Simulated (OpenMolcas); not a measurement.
**Fe⁴⁺ among point charges: CASSCF and CASPT2 levels and susceptibility**

How does a field of 6 point charges split the states of Fe⁴⁺, and what χT follows?

Program: OpenMolcas 26.06. Level of theory: state-averaged CASSCF and CASPT2, spin-orbit coupling by RASSI with atomic mean-field integrals. These are calculated values, not measurements, unless marked.

## Step 1: What is computed

| Property | Result |
| --- | --- |
| Species | Fe⁴⁺ (iron, Z = 26, 22 electrons) |
| Basis | ANO-RCC-VDZP [5s4p2d1f], 34 functions |
| Scalar Hamiltonian | DKH2, point nucleus |
| Inactive shells | 1s 2s 2p 3s 3p |
| Active space | 4 electrons in 5 orbitals (3d) |
| Some configurations of this space | 3d4 |
| Orbitals | optimised for each spin and parity, averaged over all roots |

Outer shells as boxes (Hund's rule):

3d4
```
3d [↑ ][↑ ][↑ ][↑ ][  ]
```

The ion sits among 6 point charges of -2 e arranged as an octahedron (Oh), 2.12 Å from the ion.

The work runs as a chain of OpenMolcas steps in one folder; each step below is one input file. Labels, J, g values, rates, χT and fits are worked out afterwards by a script from the matrices that RASSI stores. The input lists half of the charges; inversion (Group=XYZ) makes the rest.

## Step 2: Basis and integrals

a.inp

```
&GATEWAY
Coord
1

Fe 0.0 0.0 0.0
Basis=ANO-RCC-VDZP
Group=XYZ
NoMove
AngMom=0.0 0.0 0.0
AMFI
XField
3 Angstrom 0
2.120000 0.000000 0.000000 -2.000000
0.000000 2.120000 0.000000 -2.000000
0.000000 0.000000 2.120000 -2.000000
&SEWARD
```

The program printed:

```text
Basis set label: FE.ANO-RCC...5S4P2D1F.

      Electronic valence basis set:
      ------------------
      Associated Effective Charge  26.000000 au
      Associated Actual Charge     26.000000 au
      Nuclear Model: Point charge

      Shell  nPrim  nBasis  Cartesian Spherical Contaminant
         s      21       5        X
         p      15       4        X
         d      10       2                 X
         f       6       1                 X
                  Relativistic Douglas-Kroll-Hess integrals:
                    - DKH order of Hamiltonian: 2
                    - DKH order of Properties : 0
                  Atomic mean-field integrals
```

## Step 3: CASSCF: quintets of even parity, 5 roots

a.inp

```
&RASSCF
FileOrb=start.orb
Symmetry=1
Spin=5
nActEl=4 0 0
Inactive=3 6
Ras2=5 0
CIRoot=5 5 1
SDav=5
CIMx=300
Iter=120 100
PrWF=0.3
OrbListing=Nothing
MaxOrb=0
>>> COPY $Project.JobIph JOB001
```

start.orb holds the contracted functions of the basis, ordered by shell, or the orbitals of the step before.

The program printed, shortened:

```text
[...]
      Number of active orbitals                  5
[...]
      Spin quantum number                      2.0
[...]
      Active orbitals                            5   0
[...]
      Number of CSFs                             5
      Number of root(s) required                 5
[...]
      Convergence after  8 iterations
[...]
      Natural orbitals and occupation numbers for root  1
      sym 1:   1.000000   1.000000   0.000000   1.000000   1.000000
      Natural orbitals and occupation numbers for root  2
      sym 1:   1.000000   1.000000   1.000000   1.000000   0.000000
      Natural orbitals and occupation numbers for root  3
      sym 1:   1.000000   1.000000   1.000000  -0.000000   1.000000
::    RASSCF root number  1 Total energy:  -1279.48526744
::    RASSCF root number  2 Total energy:  -1279.48526744
::    RASSCF root number  3 Total energy:  -1279.47800693
::    RASSCF root number  4 Total energy:  -1279.47800693
::    RASSCF root number  5 Total energy:  -1279.47800693
```

## Step 4: Reference wave functions, triplets of even parity, 45 roots

a.inp

```
&RASSCF
FileOrb=start.orb
Symmetry=1
Spin=3
nActEl=4 0 0
Inactive=3 6
Ras2=5 0
CIRoot=45 45 1
SDav=45
CIMx=300
Iter=120 100
PrWF=0.3
OrbListing=Nothing
MaxOrb=0
>>> COPY $Project.JobIph JOB002
```

The program printed, shortened:

```text
[...]
      Number of active orbitals                  5
[...]
      Spin quantum number                      1.0
[...]
      Active orbitals                            5   0
[...]
      Number of CSFs                            45
      Number of root(s) required                45
[...]
      Convergence after  7 iterations
[...]
      Natural orbitals and occupation numbers for root  1
      sym 1:   1.370783   0.988190   0.275722   0.990971   0.374334
      Natural orbitals and occupation numbers for root  2
      sym 1:   0.990953   1.370645   0.272320   0.988092   0.377989
      Natural orbitals and occupation numbers for root  3
      sym 1:   1.369738   0.989606   0.397212   0.988786   0.254657
::    RASSCF root number  1 Total energy:  -1279.36520947
::    RASSCF root number  2 Total energy:  -1279.36520947
::    RASSCF root number  3 Total energy:  -1279.36520947
[...]
::    RASSCF root number 27 Total energy:  -1279.32844847
::    RASSCF root number 28 Total energy:  -1279.32284819
::    RASSCF root number 29 Total energy:  -1279.32284819
::    RASSCF root number 30 Total energy:  -1279.32284819
```

## Step 5: CASSCF: singlets of even parity, 50 roots

a.inp

```
&RASSCF
FileOrb=start.orb
Symmetry=1
Spin=1
nActEl=4 0 0
Inactive=3 6
Ras2=5 0
CIRoot=50 50 1
SDav=50
CIMx=300
Iter=120 100
PrWF=0.3
OrbListing=Nothing
MaxOrb=0
>>> COPY $Project.JobIph JOB003
```

The program printed, shortened:

```text
[...]
      Number of active orbitals                  5
[...]
      Spin quantum number                      0.0
[...]
      Active orbitals                            5   0
[...]
      Number of CSFs                            50
      Number of root(s) required                50
[...]
      Convergence after  7 iterations
[...]
      Natural orbitals and occupation numbers for root  1
      sym 1:   1.141740   0.276070   0.884223   1.295865   0.402102
      Natural orbitals and occupation numbers for root  2
      sym 1:   0.918687   0.276070   1.330329   1.072812   0.402102
      Natural orbitals and occupation numbers for root  3
      sym 1:   1.226663   0.398402   0.776713   1.417233   0.180989
::    RASSCF root number  1 Total energy:  -1279.30530961
::    RASSCF root number  2 Total energy:  -1279.30530961
::    RASSCF root number  3 Total energy:  -1279.30483057
[...]
::    RASSCF root number 27 Total energy:  -1279.23822308
::    RASSCF root number 28 Total energy:  -1279.23822308
::    RASSCF root number 29 Total energy:  -1279.20495860
::    RASSCF root number 30 Total energy:  -1279.20495860
```

## Step 6: State interaction with spin-orbit coupling

a.inp

```
&RASSI
NrOfJobIphs=3 5 45 50
1 2 3 4 5
1 2 3 4 5 6 7 8 9 10 11 12 13 14 15 16 17 18 19 20 21 22 23 24 25 26 27
28 29 30 31 32 33 34 35 36 37 38 39 40 41 42 43 44 45
1 2 3 4 5 6 7 8 9 10 11 12 13 14 15 16 17 18 19 20 21 22 23 24 25 26 27
28 29 30 31 32 33 34 35 36 37 38 39 40 41 42 43 44 45 46 47 48 49 50
IphNames
JOB001
JOB002
JOB003
EJob
SpinOrbit
DIPRint=1.0
SOCoupling=1000.0
Subsets=2
Property=9
'ANGMOM' 1 'ANGMOM' 2 'ANGMOM' 3 'MLTPL  1' 1 'MLTPL  1' 2 'MLTPL  1' 3
'AMFI' 1 'AMFI' 2 'AMFI' 3
SOProperty=3
'ANGMOM' 1 'ANGMOM' 2 'ANGMOM' 3
```

The program printed, shortened:

```text
SPIN-FREE ENERGIES:
  (Shifted by EMIN (a.u.) =      -1279.4852674419)
 SF State       Relative EMIN(au)   Rel lowest level(eV)    D:o, cm**(-1)      L_eff
     1             0.0000000000        0.0000000000              0.0000         2.0
     2             0.0000000000        0.0000000000              0.0000         2.0
     3             0.0072605124        0.1975686085           1593.4983         2.0
     4             0.0072605124        0.1975686085           1593.4983         2.0
     5             0.0072605124        0.1975686085           1593.4983         2.0
     6             0.1200579757        3.2669439475          26349.6799         4.9
     7             0.1200579757        3.2669439475          26349.6799         4.9
     8             0.1200579757        3.2669439475          26349.6799         4.9
     9             0.1226413264        3.3372405022          26916.6599         5.0
    10             0.1226413264        3.3372405022          26916.6599         5.0
[...]
Eigenvalues of complex Hamiltonian:
   -----------------------------------
  (Shifted by EMIN (a.u.) =      -1279.4852674419)
 SO State       Relative EMIN(au)   Rel lowest level(eV)    D:o, cm**(-1)     J-value
     1            -0.0015488082        0.0000000000              0.0000         1.3
     2            -0.0011454277        0.0109765406             88.5318         1.3
     3            -0.0011454277        0.0109765406             88.5318         1.7
     4            -0.0011454277        0.0109765406             88.5318         1.7
     5            -0.0006997974        0.0231027610            186.3363         1.8
     6            -0.0006997974        0.0231027610            186.3363         2.1
     7            -0.0004184002        0.0307599673            248.0959         2.2
     8            -0.0004184002        0.0307599673            248.0959         2.2
     9            -0.0004184002        0.0307599673            248.0959         2.0
    10            -0.0000911935        0.0396637155            319.9094         2.4
    11             0.0060377163        0.2064398481           1665.0497         1.8
[...]
```

These steps: 31 s of run time, 1 thread, shared host.

States without spin-orbit coupling:

```
state  degeneracy  E (cm-1)  free-ion L (%)
   5E           2         0         D (100)
  5T2           3      1593         D (100)
  3T1           3     26350          H (92)
   3E           2     26917         H (100)
  3T2           3     27854          H (95)
  3T1           3     28090          H (87)
  3T1           3     30347          P (62)
  3A2           1     30863         F (100)
  3T2           3     31525          F (92)
  3T1           3     32805          F (73)
  3A1           1     33531         G (100)
  3T1           3     34327          G (94)
   3E           2     34418          G (99)
  3T2           3     35647          G (97)
   1E           2     39496          I (95)
  1T2           3     39601          I (90)
  1A2           1     40204         I (100)
  1T2           3     41115          I (69)
  1A1           1     41135          I (75)
  1T1           3     41200          I (80)
  1T2           3     42226          G (59)
   1E           2     43469          G (96)
   3E           2     43796         D (100)
  1T1           3     44487          G (80)
```

With spin-orbit coupling:

| E (cm-1) | Degeneracy | Label | 2S+1 |
| --- | --- | --- | --- |
| 0.0 | 1 | A1 | 5 |
| 88.5 | 3 | T1 | 5 |
| 186.3 | 2 | E | 5 |
| 248.1 | 3 | T2 | 5 |
| 319.9 | 1 | A2 | 5 |
| 1665 | 3 | T2 | 5 |
| 1755 | 3 | T1 | 5 |
| 1902 | 1 | A1 | 5 |
| 2122 | 3 | T1 | 5 |
| 2158 | 2 | E | 5 |
| 2344 | 3 | T2 | 5 |
| 26423 | 3 | T2 | 3 |
| 26506 | 2 | E | 3 |
| 26722 | 3 | T1 | 3 |
| 26796 | 1 | A1 | 3 |
| 27179 | 3 | T1 | 3 |
| 27238 | 3 | T2 | 3 |
| 27730 | 1 | A1 | 3 |
| 27926 | 2 | E | 3 |
| 27975 | 3 | T1 | 3 |
| 28147 | 3 | T1 | 3 |
| 28271 | 3 | T2 | 3 |
| 28417 | 1 | A2 | 3 |
| 28678 | 3 | T2 | 3 |

The table of states holds 24 of 43 computed; the rest, higher up, is left out.

Powder χT (cm³ K/mol): 0.05 at 2 K, 0.11 at 5 K, 0.23 at 10 K, 0.45 at 20 K, 1.03 at 50 K, 1.53 at 100 K, 1.78 at 150 K, 1.93 at 200 K, 2.03 at 250 K, 2.11 at 300 K.

Orbitals of the lowest block (energies include the constant potential of the surroundings):

```
shell     space  energy (hartree)  mean occupation  ⟨r²⟩ (bohr²)
   1s  inactive         -262.9126            2.000       0.00455
   2s  inactive          -31.7295            2.000        0.0830
   2p  inactive          -26.7959            6.000        0.0677
   3s  inactive           -3.4134            2.000         0.746
   3p  inactive           -1.8959            6.000         0.813
   3d      RAS2                              4.000          1.04
```

[end of part 1 of 2]

Run times: of two timed runs behind this, the shorter took 7.2 s of wall time and the longer 31 s, on one thread (processor not recorded).
